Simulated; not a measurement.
# AlF2 on Si (111)

This session takes Si and sets out to cut and relax a (111) slab, then compare the adsorption sites of AlF2.

Method: DFT PBE+D3(BJ), scalar-relativistic, plane waves, PAW.

4 further runs of the same task are left out: 4 set aside as unsound or not needed.

**1. The system as given**

It takes space group Fd-3m (No. 227, cubic). The conventional cell has a = 5.422 Å, b = 5.422 Å, c = 5.422 Å, α = 90.00°, β = 90.00°, γ = 90.00°. Si (site symmetry -43m) has 4 Si at 2.35 Å as nearest neighbours.

Coordinates:

```
CELL_PARAMETERS angstrom
0.00000 2.71076 2.71076
2.71076 0.00000 2.71076
2.71076 2.71076 0.00000
ATOMIC_POSITIONS crystal
Si 0.50000 0.50000 0.50000
Si 0.75000 0.75000 0.75000
```

It is the result of an earlier relaxation at this level (volume 19.92 Å³/atom; gap on the mesh: 0.56 eV).

**2. The slab**

Planes are indexed in the bulk's conventional cell (Fd-3m (No. 227)), a = 5.422 Å, b = 5.422 Å, c = 5.422 Å, α = 90.00°, β = 90.00°, γ = 90.00°.

A (111) slab, 7.0 Å thick as cut, with 17 Å of vacuum, in a 2×2 surface cell; its outer planes are Si (top) and Si (bottom).

The slab as cut. Its planes from the bottom up:

| plane | atoms per cell | height over the lowest (Å) |
| --- | --- | --- |
| 1 | Si4 | 0.00 |
| 2 | Si4 | 0.78 |
| 3 | Si4 | 3.13 |
| 4 | Si4 | 3.91 |
| 5 | Si4 | 6.26 |
| 6 | Si4 | 7.04 |

**3. The clean surface, relaxed**

input.yaml

```yaml
crystal:
  lattice:
    - [7.6671877233, 0.0, 0.0]
    - [-3.8335938617, 6.639979344, 0.0]
    - [0.0, 0.0, 24.0427616316]
  atoms:
    - { symbol: Si, position: [0.6666666667, 0.3333333333, 0.353536758] }
    - { symbol: Si, position: [0.6666666667, 0.8333333333, 0.353536758] }
    - { symbol: Si, position: [0.1666666667, 0.3333333333, 0.353536758] }
    - { symbol: Si, position: [0.1666666667, 0.8333333333, 0.353536758] }
    - { symbol: Si, position: [0.5, 0.5, 0.3860841451] }
    - { symbol: Si, position: [0.5, 0.0, 0.3860841451] }
    - { symbol: Si, position: [0.0, 0.5, 0.3860841451] }
    - { symbol: Si, position: [0.0, 0.0, 0.3860841451] }
    - { symbol: Si, position: [0.0, 0.5, 0.4837263064] }
    - { symbol: Si, position: [0.0, 0.0, 0.4837263064] }
    - { symbol: Si, position: [0.5, 0.5, 0.4837263064] }
    - { symbol: Si, position: [0.5, 0.0, 0.4837263064] }
    - { symbol: Si, position: [0.8333333333, 0.6666666667, 0.5162736936] }
    - { symbol: Si, position: [0.8333333333, 0.1666666667, 0.5162736936] }
    - { symbol: Si, position: [0.3333333333, 0.6666666667, 0.5162736936] }
    - { symbol: Si, position: [0.3333333333, 0.1666666667, 0.5162736936] }
    - { symbol: Si, position: [0.3333333333, 0.6666666667, 0.6139158549] }
    - { symbol: Si, position: [0.3333333333, 0.1666666667, 0.6139158549] }
    - { symbol: Si, position: [0.8333333333, 0.6666666667, 0.6139158549] }
    - { symbol: Si, position: [0.8333333333, 0.1666666667, 0.6139158549] }
    - { symbol: Si, position: [0.1666666667, 0.8333333333, 0.646463242] }
    - { symbol: Si, position: [0.1666666667, 0.3333333333, 0.646463242] }
    - { symbol: Si, position: [0.6666666667, 0.8333333333, 0.646463242] }
    - { symbol: Si, position: [0.6666666667, 0.3333333333, 0.646463242] }
basis:
  ecutwfc: 420
kpoints:
  mp_grid: { grid: [6, 6, 1] }
hamiltonian:
  xc: pbe
  dispersion: d3bj
scf:
  occupations: { method: gaussian, width: 0.05 }
output:
  forces: true
  eigenvalues: true
  write_density: true
  write_potential: true
  elf: true
  volumetric_format: npy
relax:
  adjacent_minimum: "off"
  f_tol: 0.03
  max_steps: 70
  constraints: [{ sites: [0, 1, 2, 3, 4, 5, 6, 7, 8, 9, 10, 11] }]
efield:
  axis: 3
  dipole_correction: true
  ramp_width: 0.04
```

Command:

```
dft run input.yaml --threads 4 --pin off --max-ram 12288MiB --backend cpu --events-out ev --progress --plain --runs-dir out
```

Log:

```text
Warning: RAYON_NUM_THREADS=4 ignored (pool sized by the plan → 4); use --threads N
Engine: dft, x86_64-unknown-linux-gnu
Pseudopotentials: kind: paw
Pseudopotential: Si, paw, valence charge 4, recommended cutoff 420 eV (normal), Si.paw
Functional definition: PBE
  parameter kappa = 0.804
  parameter beta = 0.06672455060314922
  exchange = pbe_x(kappa = kappa, mu = beta*pi^2/3)
  correlation = pbe_c(beta = beta)
Crystal: 24 atoms, lattice volume = 1224.016 Å³
Basis set: ecut = 420 eV, 23907 PW (Γ), exchange–correlation on 108×108×324 points (8 copies of the dense FFT grid, shifted against one another)
Bands: 72, of which v1, the nominal top of the filled ones, is band 48 counted from 1 (47 counted from 0)
Symmetry: 24 space group operations
k-points: 7 of 36 (time reversal used)
Non-local potential: Si, projectors of the file, l = 0: 2, l = 1: 2, l = 2: 2
PAW form: soft (Blöchl's): semilocal exchange-correlation on the pseudo side does not see the compensation charge
PAW one-centre angular grid: Si, 110 points (default); XC on 64 Gauss nodes
Initial density: superposition of atomic densities (neutral atoms: chi_scale 0, normalization atom), corrected by the library's trained network
Initial wavefunctions: pseudopotential atomic-orbital guess
Functional: x = pbe(κ = 0.804, μ = 0.2195149727645171), c = pbe(β = 0.06672455060314922)
SCF iter   1: F=—  HF=-15256.227847 eV  |F-HF|=—  |Δ(HF+E_count)|=         —  Δρ=2.34e-3  dr2=1.86e-1  ethr=1.77e-3  p=0.000 e·Å  D=7.65e-14 V/Å  ΔV_dip=-0.00 eV  dr2_dipole=8.33e-10  V_vac-E_F(+/−)=4.98/4.98 eV  ⟨swp⟩=9.1  Hψ=3079  notcnv=0  defer=26
efield: sawtooth ramp at fractional position 0.9800 (placed from the atoms, in the widest stretch of the axis that holds none; the zero of the levels goes with the place), width 0.0400; the density the first Hamiltonian is built on has a dipole p = 0.000 e·Å; the dipole correction subtracts the counter field D = 7.65e-14 V/Å, which shifts the + side's vacuum level by -0.00 eV against the − side's; the planar-averaged density in the ramp window peaks in size at 1.6e-5 e/Å³
preconditioner: auto → LDOS  [metal: Δε(μ)=0.047 eV  Ē_g=7.389 eV  σ=0.050 eV  W_gap=0.49  n_scr=108 (ndim 8)  ℏωp=10.4 eV  f_vac=0.525  D(μ)=9.39/eV (n_scr^D=38)  β→1.0]
SCF iter   2: F=—  HF=-15256.196518 eV  |F-HF|=—  |Δ(HF+E_count)|=   3.13e-2  Δρ=1.32e-3  dr2=5.94e-2  ethr=1.94e-4  p=-0.000 e·Å  D=-2.67e-7 V/Å  ΔV_dip=0.00 eV  dr2_dipole=2.72e-9  V_vac-E_F(+/−)=4.91/4.91 eV  ⟨swp⟩=3.0  Hψ=1004  notcnv=0  defer=112
SCF iter   3: F=—  HF=-15256.184218 eV  |F-HF|=—  |Δ(HF+E_count)|=   1.23e-2  Δρ=3.26e-4  dr2=4.20e-3  ethr=6.19e-5  p=-0.000 e·Å  D=-3.05e-7 V/Å  ΔV_dip=0.00 eV  dr2_dipole=1.68e-10  V_vac-E_F(+/−)=4.91/4.91 eV  ⟨swp⟩=2.0  Hψ=732  notcnv=0  defer=112
SCF iter   4: F=—  HF=-15256.183700 eV  |F-HF|=—  |Δ(HF+E_count)|=   5.19e-4  Δρ=6.36e-5  dr2=4.13e-4  ethr=4.38e-6  p=-0.000 e·Å  D=-4.45e-7 V/Å  ΔV_dip=0.00 eV  dr2_dipole=1.22e-10  V_vac-E_F(+/−)=4.89/4.89 eV  ⟨swp⟩=2.0  Hψ=760  notcnv=0  defer=112
iter 5 did not close the SCF: its close was put off for the readings that it lacked (scf_convergence_deferred on its scf_iter line)
SCF iter   5: F=-15256.183689 eV  HF=-15256.183687 eV  |F-HF|=2.12e-6  |Δ(HF+E_count)|=   1.29e-5  Δρ=1.56e-5  dr2=5.13e-6  ethr=4.30e-7  p=-0.000 e·Å  D=-8.45e-8 V/Å  ΔV_dip=0.00 eV  dr2_dipole=1.55e-10  V_vac-E_F(+/−)=4.88/4.88 eV  ⟨swp⟩=2.0  Hψ=580  notcnv=0  defer=112
SCF iter   6: F=-15256.183690 eV  HF=-15256.183690 eV  |F-HF|=3.72e-7  |Δ(HF+E_count)|=   2.94e-6  Δρ=4.79e-6  dr2=5.88e-7  ethr=5.34e-9  p=-0.000 e·Å  D=-1.03e-7 V/Å  ΔV_dip=0.00 eV  dr2_dipole=8.09e-11  V_vac-E_F(+/−)=4.88/4.88 eV  ⟨swp⟩=24.3  Hψ=6158  notcnv=0
SCF 1 converged in 6 iterations: F = -15256.183690 eV  dr2 = 5.88e-7
relax step   1: F+E_penalty+E_count = -15256.18369009 eV  Δ(F+E_penalty+E_count) = +0.000e0 eV  max|allowed force component| = 7.378e-1 eV/Å  Δτ_max = 0.0000 Å  (6 SCF iters, dr2 threshold 2.25e-5 eV, accepted)
[... 12 lines left out ...]
relax step   2: F+E_penalty+E_count = -15256.29609907 eV  Δ(F+E_penalty+E_count) = -1.124e-1 eV  max|allowed force component| = 2.906e-1 eV/Å  Δτ_max = 0.0655 Å  (6 SCF iters, dr2 threshold 3.40e-5 eV, accepted)
[... 11 lines left out ...]
relax step   3: F+E_penalty+E_count = -15256.31344423 eV  Δ(F+E_penalty+E_count) = -1.735e-2 eV  max|allowed force component| = 1.706e-2 eV/Å  Δτ_max = 0.0277 Å  (7 SCF iters, dr2 threshold 5.28e-6 eV, accepted)
[... 7 lines left out ...]
relax step   4: F+E_penalty+E_count = -15256.31344422 eV  Δ(F+E_penalty+E_count) = +1.049e-8 eV  max|allowed force component| = 1.705e-2 eV/Å  Δτ_max = 0.0000 Å  (3 SCF iters, accepted)
SCF converged after 3 iterations
Free energy (F): -15256.313444 eV
Harris-Foulkes:  -15256.313444 eV  (|F-HF|=1.19e-8)
Internal energy: -15256.302558 eV  (E = F + TS)
E sigma→0 (E₀):  -15256.308001 eV
Entropy (-TS):   -0.010886 eV (-0.454 meV/atom)
Fermi energy:    -0.523502 eV
Dipole field:    D = 0.004989 V/Å  (p = 0.033749 e·Å, saw-weighted, corrected)
Work function:   Φ+ = 4.7867 eV   Φ− = 4.9066 eV
Levels:          The Fermi level and band energies are counted from a zero that moves with the ramp; work functions are not
--- Per-component energies (eV) ---
  E_band       = -511.359972
  E_kinetic    = 954.294133
  E_local      = -25874.817901  (includes V_loc(G=0)·N_el)
  E_nonlocal   = 626.551749
  E_hartree    = 12474.397393
  E_xc         = -1316.006821
  E_vxc        = -1109.539652  (∫ρ·V_xc dr)
  E_paw        = -12304.016305  (= ΣΔE_a)
  E_vpaw       = -56.656536  (= ΣTr[D̂ρ^β])
  E_aug_tail   = 0.000150  (compensation charges beyond the density's cutoff)
  E_efield     = 0.000084  (sawtooth field / dipole correction)
  E_vefield    = 0.004768  (∫n·V_field dr)
  E_ewald      = 10189.871003
  E_disp       = -6.576043  (pairwise vdW)
  E_smearing   = -0.010886  (= −TS)
  E_closure    = 0.000000  (closes the sum)
  Σ components = -15256.313444   (vs F -15256.313444, Δ=0.00e0)
--- Forces (eV/Å), atoms counted from 1 ---
  atom   1  Si     0.00000000     0.00000000     0.44556876
  atom   2  Si    -0.00000000     0.00000000     0.44556876
  atom   3  Si    -0.00000000     0.00000000     0.44556876
  atom   4  Si    -0.00000000     0.00000000     0.44556876
  atom   5  Si     0.00000000     0.00000000    -0.75436955
  atom   6  Si     0.00000000    -0.00000000    -0.75436955
  atom   7  Si     0.00000000     0.00000000    -0.75436955
  atom   8  Si     0.00000000    -0.00000000    -0.75436955
  atom   9  Si    -0.00000000     0.00000000     0.32543518
  atom  10  Si     0.00000000     0.00000000     0.32543518
  atom  11  Si    -0.00000000     0.00000000     0.32543518
  atom  12  Si    -0.00000000     0.00000000     0.32543518
  atom  13  Si     0.00000000    -0.00000000     0.00344143
  atom  14  Si     0.00000000    -0.00000000     0.00344143
  atom  15  Si     0.00000000    -0.00000000     0.00344143
  atom  16  Si     0.00000000    -0.00000000     0.00344143
  atom  17  Si    -0.00000000     0.00000000    -0.00303739
  atom  18  Si    -0.00000000     0.00000000    -0.00303739
  atom  19  Si    -0.00000000     0.00000000    -0.00303739
  atom  20  Si    -0.00000000     0.00000000    -0.00303739
  atom  21  Si     0.00000000    -0.00000000    -0.01705403
  atom  22  Si     0.00000000    -0.00000000    -0.01705403
  atom  23  Si     0.00000000    -0.00000000    -0.01705403
  atom  24  Si     0.00000000    -0.00000000    -0.01705403
  max |Σ_I F_I| component: 6.24e-5 eV/Å
--- Band table (eV; the first three rows and the last of 7) ---
  k-point 0: bands = ["-12.2328", "-11.4235", "-10.4970", "-9.9913", "-9.9913", "-9.9913", "-9.4494", "-9.4494", "-9.4494", "-8.5863", "-8.5863", "-8.5863", "-7.5808", "-7.5808", "-7.5808", "-7.2661", "-7.2661", "-7.2661", "-6.9556", "-6.9556", "-6.9556", "-6.3769", "-4.0869", "-3.6137", "-3.6137", "-3.6137", "-3.2504", "-3.2504", "-3.2504", "-3.1848", "-3.1848", "-3.1848", "-2.5781", "-2.5781", "-2.5781", "-1.9397", "-1.9397", "-1.9397", "-1.5940", "-1.5940", "-1.1435", "-1.1435", "-1.1179", "-0.9747", "-0.9747", "-0.9747", "-0.6441", "-0.6441", "-0.4208", "-0.4208", "-0.4208", "0.4441", "0.4580", "0.4580", "0.4580", "1.1463", "1.1463", "1.1463", "1.2154", "1.7869", "1.7869", "1.7869", "1.8842", "1.8842", "1.8842", "2.0738", "2.4206", "2.5315", "2.5315", "2.8929", "2.8929", "3.1375"]
[... 3 lines left out ...]
--- Relaxed structure (4 steps of the walk, 4 accepted, 0 SCFs on fresh bases) ---
  F+E_penalty+E_count = -15256.31344422 eV   max|allowed force component| = 1.705e-2 eV/Å
  atoms:
    - { symbol: Si, position: [0.6666666666666666, 0.3333333333333334, 0.353536758] }
    - { symbol: Si, position: [0.6666666666666666, 0.8333333333333334, 0.353536758] }
    - { symbol: Si, position: [0.16666666666666669, 0.3333333333333334, 0.353536758] }
    - { symbol: Si, position: [0.16666666666666669, 0.8333333333333335, 0.353536758] }
    - { symbol: Si, position: [0.5, 0.5, 0.3860841451] }
    - { symbol: Si, position: [0.5, 0.0, 0.3860841451] }
    - { symbol: Si, position: [0.0, 0.5, 0.3860841451] }
    - { symbol: Si, position: [0.0, 0.0, 0.3860841451] }
    - { symbol: Si, position: [0.0, 0.5, 0.4837263064] }
    - { symbol: Si, position: [0.0, 0.0, 0.4837263064] }
    - { symbol: Si, position: [0.5, 0.5, 0.4837263064] }
    - { symbol: Si, position: [0.5, 0.0, 0.4837263064] }
    - { symbol: Si, position: [0.8333333333333334, 0.6666666666666666, 0.5153215708534866] }
    - { symbol: Si, position: [0.8333333333333334, 0.16666666666666669, 0.5153215708534866] }
    - { symbol: Si, position: [0.3333333333333334, 0.6666666666666666, 0.5153215708534866] }
    - { symbol: Si, position: [0.3333333333333334, 0.16666666666666669, 0.5153215708534866] }
    - { symbol: Si, position: [0.3333333333333334, 0.6666666666666666, 0.6152882589823274] }
    - { symbol: Si, position: [0.3333333333333334, 0.16666666666666669, 0.6152882589823274] }
    - { symbol: Si, position: [0.8333333333333334, 0.6666666666666666, 0.6152882589823274] }
    - { symbol: Si, position: [0.8333333333333334, 0.16666666666666669, 0.6152882589823274] }
    - { symbol: Si, position: [0.16666666666666669, 0.8333333333333335, 0.643646476786591] }
    - { symbol: Si, position: [0.16666666666666669, 0.3333333333333334, 0.643646476786591] }
    - { symbol: Si, position: [0.6666666666666666, 0.8333333333333334, 0.643646476786591] }
    - { symbol: Si, position: [0.6666666666666666, 0.3333333333333334, 0.643646476786591] }
```

It took 42 s on 4 threads of an x86-64 CPU, shared host; peak memory 2.2 GiB.

Step by step:

| step | E - E(step 1) (eV/cell) | largest force component (eV/Å) |
| --- | --- | --- |
| 1 | 0.0000 | 0.7378 |
| 2 | -0.1124 | 0.2906 |
| 3 | -0.1298 | 0.0171 |
| 4 | -0.1298 | 0.0171 |

Step 1 is the start.

The cell repeats along c, and a dipole correction in the vacuum removes the field between the copies.

Atoms 1, 2, 3, 4, 5, 6, 7, 8, 9, 10, 11, 12 (counted from 1; the input counts from 0) are held at their places.

Read from this run: work function 4.79 eV (top face), 4.91 eV (bottom face); dipole along +c 0.034 e·Å per cell.

Plane-averaged electrostatic potential energy of an electron across the slab, counted from the Fermi level:

(z (Å), V (eV)): (2.67, 4.91), (2.97, 4.91), (3.56, 4.91), (3.86, 4.91), (4.16, 4.91), (4.45, 4.91), (5.05, 4.90), (5.34, 4.90), (5.64, 4.88), (6.23, 4.80), (6.53, 4.69), (6.83, 4.45), (7.12, 3.94), (7.72, 0.69), (8.01, -3.40), (8.31, -7.47), (8.90, -11.49), (9.20, -10.15), (9.50, -7.34), (9.80, -3.18), (10.39, 2.07), (10.69, 1.49), (10.98, -1.39), (11.58, -9.38), (11.87, -11.66), (12.17, -11.55), (12.47, -9.15), (13.06, -1.09), (13.36, 1.61), (13.65, 2.15), (14.25, -3.05), (14.54, -7.62), (14.84, -11.25), (15.14, -12.83), (15.73, -7.34), (16.03, -2.76), (16.33, 1.11), (16.92, 3.95), (17.22, 4.39), (17.51, 4.60), (17.81, 4.70), (18.40, 4.77), (18.70, 4.78), (19.00, 4.78), (19.59, 4.79), (19.89, 4.79), (20.18, 4.79), (20.48, 4.79), (21.07, 4.79), (21.37, 4.79)

Density in a lattice plane of the grid's cell (edges 7.67 and 24.04 Å, at 0.000 of the third edge), which holds Si.

Ten even steps from '0' (0.00 e/Å³) to '9' (0.52 e/Å³):
```
00000000
00000000
00000000
00000000
00000000
00000000
02820282
02620262
11211121
37473747
93139313
35253525
55455545
00000000
00000000
00000000
00000000
00000000
00000000
00000000
```
Columns run along the first of these edges and rows up along the second, over one cell in 8 and 20 even steps from the bottom left corner. Atoms in the plane (fractional): Si at (0.50, 0.39), Si at (0.00, 0.39), Si at (0.00, 0.48), Si at (0.50, 0.48).

ELF in the same plane.

Values, 12 rows by 6 columns:
```
0.00 0.00 0.00 0.00 0.00 0.00
0.00 0.00 0.00 0.00 0.00 0.00
0.00 0.03 0.03 0.00 0.03 0.03
0.02 0.62 0.63 0.02 0.63 0.62
0.02 0.36 0.36 0.02 0.36 0.36
0.24 0.81 0.82 0.24 0.82 0.81
0.80 0.36 0.36 0.79 0.36 0.36
0.33 0.63 0.63 0.34 0.63 0.63
0.00 0.04 0.04 0.00 0.04 0.04
0.00 0.00 0.00 0.00 0.00 0.00
0.00 0.00 0.00 0.00 0.00 0.00
0.00 0.00 0.00 0.00 0.00 0.00
```
Columns run along the first of these edges and rows up along the second, over one cell in 6 and 12 even steps from the bottom left corner. Atoms in the plane (fractional): Si at (0.50, 0.39), Si at (0.00, 0.39), Si at (0.00, 0.48), Si at (0.50, 0.48).

Both are smooth fields of the valence electrons: close to the nuclei they are not physical.

Outside the cores ELF peaks at 0.95 on the Si–Si line, 1.1 Å from Si; 0.92 beside Si, off the lines to its neighbours, 1.1 Å from Si.

(Part 1 of 3 ends here.)
